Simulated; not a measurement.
# C₂H₉NSi: one molecule under many settings

Aim: run C₂H₉NSi under a spread of inputs, and see what each costs and gives.

The runs use an electronic-structure code, Gaussian basis; the settings change from run to run.

### 1 The molecule

The structure was relaxed beforehand with PBE0-D4 in a triple-zeta def2 set.

SMILES `CCN[SiH3]`, 13 atoms, charge 0, spin multiplicity 1.

Atoms are counted from 1 here; the program's logs count them from 0.

Bond lengths: C1–C2 1.516 Å, C1–H5 1.092 Å, C1–H6 1.093 Å, C1–H7 1.094 Å, C2–N3 1.449 Å, C2–H8 1.096 Å, C2–H9 1.100 Å, N3–Si4 1.715 Å, N3–H10 1.009 Å, Si4–H11 1.486 Å, Si4–H12 1.488 Å, Si4–H13 1.496 Å. Angles: C2–C1–H5 110.6°, C2–C1–H6 111.0°, C2–C1–H7 110.8°, H5–C1–H6 108.7°, H5–C1–H7 107.9°, H6–C1–H7 107.6°, C1–C2–N3 111.9°, C1–C2–H8 109.4°, C1–C2–H9 109.5°, N3–C2–H8 107.8°, N3–C2–H9 112.0°, H8–C2–H9 106.1°, C2–N3–Si4 123.6°, C2–N3–H10 113.3°, Si4–N3–H10 118.0°, N3–Si4–H11 107.4°, N3–Si4–H12 108.6°, N3–Si4–H13 115.4° and more.

### 2 r2SCAN/aug-cc-pVTZ

Options: a grid of angular degree 23, D4 dispersion.

Input file in.yaml:

```yaml
crystal:
  periodic: [false, false, false]
  atoms:
    - {symbol: C, position_ang: [-0.856669, 1.738757, -0.300140]}
    - {symbol: C, position_ang: [-0.193432, 0.628838, 0.491474]}
    - {symbol: N, position_ang: [0.488517, -0.317170, -0.368977]}
    - {symbol: Si, position_ang: [0.701145, -1.973646, 0.021067]}
    - {symbol: H, position_ang: [-1.579396, 1.327613, -1.007831]}
    - {symbol: H, position_ang: [-1.372740, 2.438054, 0.362222]}
    - {symbol: H, position_ang: [-0.114180, 2.306855, -0.868541]}
    - {symbol: H, position_ang: [-0.955599, 0.079882, 1.055815]}
    - {symbol: H, position_ang: [0.483201, 1.066820, 1.240302]}
    - {symbol: H, position_ang: [1.162275, 0.115149, -0.982418]}
    - {symbol: H, position_ang: [1.313288, -2.634542, -1.160820]}
    - {symbol: H, position_ang: [-0.629924, -2.563988, 0.328117]}
    - {symbol: H, position_ang: [1.573914, -2.247324, 1.204530]}
basis:
  gaussian: {orbitals: aug-cc-pVTZ, final_grid: {core_spheres: 8, valence_spheres: 7, degree: 23}}
hamiltonian: {xc: {name: r2SCAN}, dispersion: d4}
output: {forces: true}
```

Launch:

```
> dft run in.yaml --threads 4 --pin off --events-out ev --progress --plain --max-ram 10444MiB
```

The log of the run, shortened:

```text
Functional definition: r2SCAN
  name "r2SCAN"
  cite "Furness, Kaplan, Ning, Perdew & Sun, J. Phys. Chem. Lett. 11, 8208 (2020) doi:10.1021/acs.jpclett.0c02405"
  cite "Furness, Kaplan, Ning, Perdew & Sun, J. Phys. Chem. Lett. 11, 9248 (2020) doi:10.1021/acs.jpclett.0c03077"
  parent r2scan
[...]
1509 factors; their error is unknown
[...]
mean field -11587.49036092 eV, -425.8324164809 hartree, gradient 6.6e-5 eV, S^2 0.000000; 0 other end points of the search recorded, 0 dependent functions left out
[...]
reference -11587.49038763 eV, -425.8324174622 hartree; 21, 21 occupied and 374, 374 virtual orbitals, 1509 factors
Total energy: -11587.54919580 eV, -425.8345786227 hartree
Atom 0 at    -0.856669     1.738757    -0.300140 Å, force    -0.072144     0.112472    -0.073384 eV/Å
Atom 1 at    -0.193432     0.628838     0.491474 Å, force    -0.068682     0.082704     0.221879 eV/Å
Atom 2 at     0.488517    -0.317170    -0.368977 Å, force     0.043383     0.036549    -0.191122 eV/Å
Atom 3 at     0.701145    -1.973646     0.021067 Å, force     0.029234    -0.191817     0.022008 eV/Å
Atom 4 at    -1.579396     1.327613    -1.007831 Å, force     0.018753     0.010875     0.013706 eV/Å
Atom 5 at    -1.372740     2.438054     0.362222 Å, force     0.015944    -0.017002    -0.015010 eV/Å
Atom 6 at    -0.114180     2.306855    -0.868541 Å, force    -0.013615    -0.014244     0.008009 eV/Å
Atom 7 at    -0.955599     0.079882     1.055815 Å, force     0.012042    -0.009900    -0.008017 eV/Å
Atom 8 at     0.483201     1.066820     1.240302 Å, force     0.003536     0.004685     0.008166 eV/Å
Atom 9 at     1.162275     0.115149    -0.982418 Å, force     0.026341     0.026922    -0.022762 eV/Å
Atom 10 at     1.313288    -2.634542    -1.160820 Å, force     0.007713    -0.015812    -0.008586 eV/Å
Atom 11 at    -0.629924    -2.563988     0.328117 Å, force    -0.018712    -0.013726     0.008201 eV/Å
Atom 12 at     1.573914    -2.247324     1.204530 Å, force     0.016207    -0.011706     0.036912 eV/Å
Dipole moment:     0.029948     0.264898    -0.008750 e Å
```

Wall time 4.4 s (4 threads of Arm Neoverse V2, shared host); peak memory 0.69 GiB.

Largest force 0.247 eV/Å, dipole 1.28 D.

### 3 revPBE0/6-31G

Set apart from the defaults: charge -1, multiplicity 2, coordinates scaled by 0.92, D3(BJ) dispersion.

Input file in.yaml:

```yaml
crystal:
  periodic: [false, false, false]
  atoms:
    - {symbol: C, position_ang: [-0.788136, 1.599656, -0.276128]}
    - {symbol: C, position_ang: [-0.177957, 0.578531, 0.452156]}
    - {symbol: N, position_ang: [0.449436, -0.291797, -0.339459]}
    - {symbol: Si, position_ang: [0.645053, -1.815754, 0.019382]}
    - {symbol: H, position_ang: [-1.453044, 1.221404, -0.927204]}
    - {symbol: H, position_ang: [-1.262921, 2.243009, 0.333244]}
    - {symbol: H, position_ang: [-0.105045, 2.122306, -0.799058]}
    - {symbol: H, position_ang: [-0.879151, 0.073492, 0.971350]}
    - {symbol: H, position_ang: [0.444545, 0.981475, 1.141078]}
    - {symbol: H, position_ang: [1.069293, 0.105937, -0.903825]}
    - {symbol: H, position_ang: [1.208225, -2.423778, -1.067954]}
    - {symbol: H, position_ang: [-0.579530, -2.358869, 0.301868]}
    - {symbol: H, position_ang: [1.448001, -2.067538, 1.108167]}
basis:
  gaussian: {orbitals: 6-31G}
total_charge: -1
magnetization: {spin_polarized: true, initial_magnetization: 1}
hamiltonian: {xc: {name: revPBE0}, dispersion: d3bj}
output: {forces: true}
```

Same command.

The log of the run, shortened:

```text
Functional definition: revPBE0
  name "revPBE0"
  cite "Zhang & Yang, Phys. Rev. Lett. 80, 890 (1998) doi:10.1103/PhysRevLett.80.890"
  cite "Adamo & Barone, J. Chem. Phys. 110, 6158 (1999) doi:10.1063/1.478522"
  cite "Perdew, Burke & Ernzerhof, Phys. Rev. Lett. 77, 3865 (1996) doi:10.1103/PhysRevLett.77.3865"
[...]
814 factors; integrals over basis functions are off by at most 1.7e-4 eV
[...]
mean field -11576.71996211 eV, -425.4366116250 hartree, gradient 7.4e-5 eV, S^2 0.751327; 2 other end points of the search recorded, 0 dependent functions left out
[...]
reference -11576.72000006 eV, -425.4366130196 hartree; 22, 21 occupied and 36, 37 virtual orbitals, 814 factors
Total energy: -11577.30577543 eV, -425.4581398673 hartree
Atom 0 at    -0.788136     1.599656    -0.276128 Å, force    -0.763298     1.245992    -0.442351 eV/Å
[...]
Atom 3 at     0.645053    -1.815754     0.019382 Å, force     1.393763    -5.849139     1.371144 eV/Å
Atom 4 at    -1.453044     1.221404    -0.927204 Å, force    -2.651875    -1.470363    -2.668813 eV/Å
Atom 5 at    -1.262921     2.243009     0.333244 Å, force    -2.094124     2.893559     2.470782 eV/Å
Atom 6 at    -0.105045     2.122306    -0.799058 Å, force     2.647609     2.115992    -2.170672 eV/Å
Atom 7 at    -0.879151     0.073492     0.971350 Å, force    -2.785891    -1.920326     2.301630 eV/Å
Atom 8 at     0.444545     0.981475     1.141078 Å, force     2.501719     1.670079     3.080661 eV/Å
Atom 9 at     1.069293     0.105937    -0.903825 Å, force     3.550086     1.964230    -3.411488 eV/Å
Atom 10 at     1.208225    -2.423778    -1.067954 Å, force     1.632459    -1.331369    -2.995508 eV/Å
Atom 11 at    -0.579530    -2.358869     0.301868 Å, force    -3.420175    -1.007340     0.817188 eV/Å
Atom 12 at     1.448001    -2.067538     1.108167 Å, force     2.029132    -0.802204     2.809906 eV/Å
Dipole moment:    -0.456398     1.392062    -0.072560 e Å
```

Run time: 1.6 s. Hardware: 4 threads of Arm Neoverse V2, shared host.

Largest force 6.167 eV/Å, ⟨S²⟩ 0.751.

### 4 PBEsol/6-31++G**

Set apart from the defaults: a grid of angular degree 47, finite nuclei.

Input file in.yaml:

```yaml
crystal:
  periodic: [false, false, false]
  atoms:
    - {symbol: C, position_ang: [-0.856669, 1.738757, -0.300140]}
    - {symbol: C, position_ang: [-0.193432, 0.628838, 0.491474]}
    - {symbol: N, position_ang: [0.488517, -0.317170, -0.368977]}
    - {symbol: Si, position_ang: [0.701145, -1.973646, 0.021067]}
    - {symbol: H, position_ang: [-1.579396, 1.327613, -1.007831]}
    - {symbol: H, position_ang: [-1.372740, 2.438054, 0.362222]}
    - {symbol: H, position_ang: [-0.114180, 2.306855, -0.868541]}
    - {symbol: H, position_ang: [-0.955599, 0.079882, 1.055815]}
    - {symbol: H, position_ang: [0.483201, 1.066820, 1.240302]}
    - {symbol: H, position_ang: [1.162275, 0.115149, -0.982418]}
    - {symbol: H, position_ang: [1.313288, -2.634542, -1.160820]}
    - {symbol: H, position_ang: [-0.629924, -2.563988, 0.328117]}
    - {symbol: H, position_ang: [1.573914, -2.247324, 1.204530]}
basis:
  gaussian: {orbitals: "6-31++G**", final_grid: {core_spheres: 20, valence_spheres: 16, degree: 47}, nuclear_model: gaussian}
hamiltonian: {xc: {name: PBEsol}}
```

The command is unchanged.

The log of the run:

```text
Functional definition: PBEsol
  name "PBEsol"
  cite "Perdew et al., Phys. Rev. Lett. 100, 136406 (2008) doi:10.1103/PhysRevLett.100.136406"
  cite "Perdew, Burke & Ernzerhof, Phys. Rev. Lett. 77, 3865 (1996) doi:10.1103/PhysRevLett.77.3865"
  parent pbesol
  exchange = pbesol_x
  correlation = pbesol_c
1387 factors; their error is unknown
mean field evaluation 1: about -11532.0863 eV, gradient 8.4e1 eV
mean field evaluation 2: about -11448.2576 eV, gradient 1.8e2 eV
mean field evaluation 4: about -11548.1562 eV, gradient 1.9e1 eV
mean field evaluation 8: about -11548.9435 eV, gradient 5.5e-2 eV
mean field evaluation 16: about -11548.8781 eV, gradient 2.6e-5 eV
mean field -11548.87805604 eV, -424.4134404489 hartree, gradient 2.6e-5 eV, S^2 0.000000; 0 other end points of the search recorded, 0 dependent functions left out
reference -11548.87815499 eV, -424.4134440853 hartree; 21, 21 occupied and 113, 113 virtual orbitals, 1387 factors
Total energy: -11548.87815499 eV, -424.4134440853 hartree
```

Wall time 2.1 s (4 threads of Arm Neoverse V2, shared host).

### 5 r2SCANh/pcseg-2

Changes to in.yaml since step 4:

```diff
@@ -17,3 +17,4 @@
 basis:
-  gaussian: {orbitals: "6-31++G**", final_grid: {core_spheres: 20, valence_spheres: 16, degree: 47}, nuclear_model: gaussian}
-hamiltonian: {xc: {name: PBEsol}}
+  gaussian: {orbitals: pcseg-2}
+hamiltonian: {xc: {name: r2SCANh}}
+output: {forces: true}
```

Same command.

The log of the run, shortened:

```text
Functional definition: r2SCANh
  name "r2SCANh"
  cite "Bursch, Neugebauer, Ehlert & Grimme, J. Chem. Phys. 156, 134105 (2022) doi:10.1063/5.0086040"
  cite "Furness, Kaplan, Ning, Perdew & Sun, J. Phys. Chem. Lett. 11, 8208 (2020) doi:10.1021/acs.jpclett.0c02405"
  cite "Furness, Kaplan, Ning, Perdew & Sun, J. Phys. Chem. Lett. 11, 9248 (2020) doi:10.1021/acs.jpclett.0c03077"
  parent r2scan
[...]
1198 factors; their error is unknown
[...]
mean field -11587.39490127 eV, -425.8289084033 hartree, gradient 2.6e-5 eV, S^2 0.000000; 0 other end points of the search recorded, 0 dependent functions left out
[...]
reference -11587.39491941 eV, -425.8289090700 hartree; 21, 21 occupied and 229, 229 virtual orbitals, 1198 factors
Total energy: -11587.39491941 eV, -425.8289090700 hartree
Atom 0 at    -0.856669     1.738757    -0.300140 Å, force    -0.069005     0.111075    -0.078095 eV/Å
[...]
Atom 3 at     0.701145    -1.973646     0.021067 Å, force    -0.009770    -0.018323    -0.010594 eV/Å
Atom 4 at    -1.579396     1.327613    -1.007831 Å, force     0.069186     0.038564     0.067297 eV/Å
Atom 5 at    -1.372740     2.438054     0.362222 Å, force     0.050108    -0.064542    -0.060653 eV/Å
Atom 6 at    -0.114180     2.306855    -0.868541 Å, force    -0.063779    -0.057785     0.053175 eV/Å
Atom 7 at    -0.955599     0.079882     1.055815 Å, force     0.067073     0.040522    -0.053293 eV/Å
Atom 8 at     0.483201     1.066820     1.240302 Å, force    -0.048882    -0.032263    -0.058882 eV/Å
Atom 9 at     1.162275     0.115149    -0.982418 Å, force    -0.064179    -0.016153     0.050422 eV/Å
Atom 10 at     1.313288    -2.634542    -1.160820 Å, force    -0.034022     0.032418     0.072801 eV/Å
Atom 11 at    -0.629924    -2.563988     0.328117 Å, force     0.078515     0.028722    -0.015209 eV/Å
Atom 12 at     1.573914    -2.247324     1.204530 Å, force    -0.046755     0.012798    -0.056704 eV/Å
Dipole moment:     0.036978     0.260865    -0.010138 e Å
```

Wall time 4.3 s (4 threads of Arm Neoverse V2, shared host); peak memory 0.64 GiB.

Largest force 0.213 eV/Å, dipole 1.27 D.

### 6 RPA/ANO-RCC-VTZP

This run has atoms shaken by 0.15 Å, density fitting with cc-pVTZ-jkfit, high accuracy, the search for lower states set to off.

Input file in.yaml:

```yaml
crystal:
  periodic: [false, false, false]
  atoms:
    - {symbol: C, position_ang: [-0.825431, 1.696727, -0.106551]}
    - {symbol: C, position_ang: [-0.139737, 0.766658, 0.456712]}
    - {symbol: N, position_ang: [0.452018, -0.276236, -0.319457]}
    - {symbol: Si, position_ang: [0.777743, -1.905774, 0.187739]}
    - {symbol: H, position_ang: [-1.768718, 1.518374, -1.176003]}
    - {symbol: H, position_ang: [-1.080504, 2.314178, 0.420533]}
    - {symbol: H, position_ang: [-0.156588, 2.167026, -0.698049]}
    - {symbol: H, position_ang: [-0.996393, 0.322430, 1.088691]}
    - {symbol: H, position_ang: [0.287016, 1.294356, 1.219566]}
    - {symbol: H, position_ang: [1.248666, 0.197528, -0.747873]}
    - {symbol: H, position_ang: [1.436135, -2.608090, -1.030872]}
    - {symbol: H, position_ang: [-0.820911, -2.424868, 0.088273]}
    - {symbol: H, position_ang: [1.396017, -2.310844, 1.093136]}
basis:
  gaussian: {orbitals: ANO-RCC-VTZP, fitting: {mean_field: cc-pVTZ-jkfit}}
hamiltonian: {xc: {name: PBE}}
correlation: {method: rpa}
accuracy: high
scf: {lower_state_search: off}
```

Same command.

The log of the run, shortened:

```text
Functional definition: PBE
  name "PBE"
  cite "Perdew, Burke & Ernzerhof, Phys. Rev. Lett. 77, 3865 (1996) doi:10.1103/PhysRevLett.77.3865"
  parent pbe
[...]
628 factors; integrals over basis functions are off by at most 4.5e-1 eV
[...]
mean field -11592.62630441 eV, -426.0211589226 hartree, gradient 3.5e-8 eV, S^2 0.000000; 0 other end points of the search recorded, 0 dependent functions left out
8 core orbitals not correlated: weight in the atoms' cores, before any rotation towards them, 1.000 or more for the frozen orbitals, at most 0.000 for the correlated occupied ones
reference -11558.93542644 eV, -424.7830419937 hartree; 13, 13 occupied and 229, 229 virtual orbitals, 628 factors
Total energy: -11592.42123844 eV, -426.0136228872 hartree
Relativity: scalar
Checks for a lower state left out: stability, starts, cluster_reference, orbital_swaps, neighbouring_geometries, increment
```

Wall time 4.7 s (4 threads of Arm Neoverse V2, shared host).

[end of part 1 of 2]
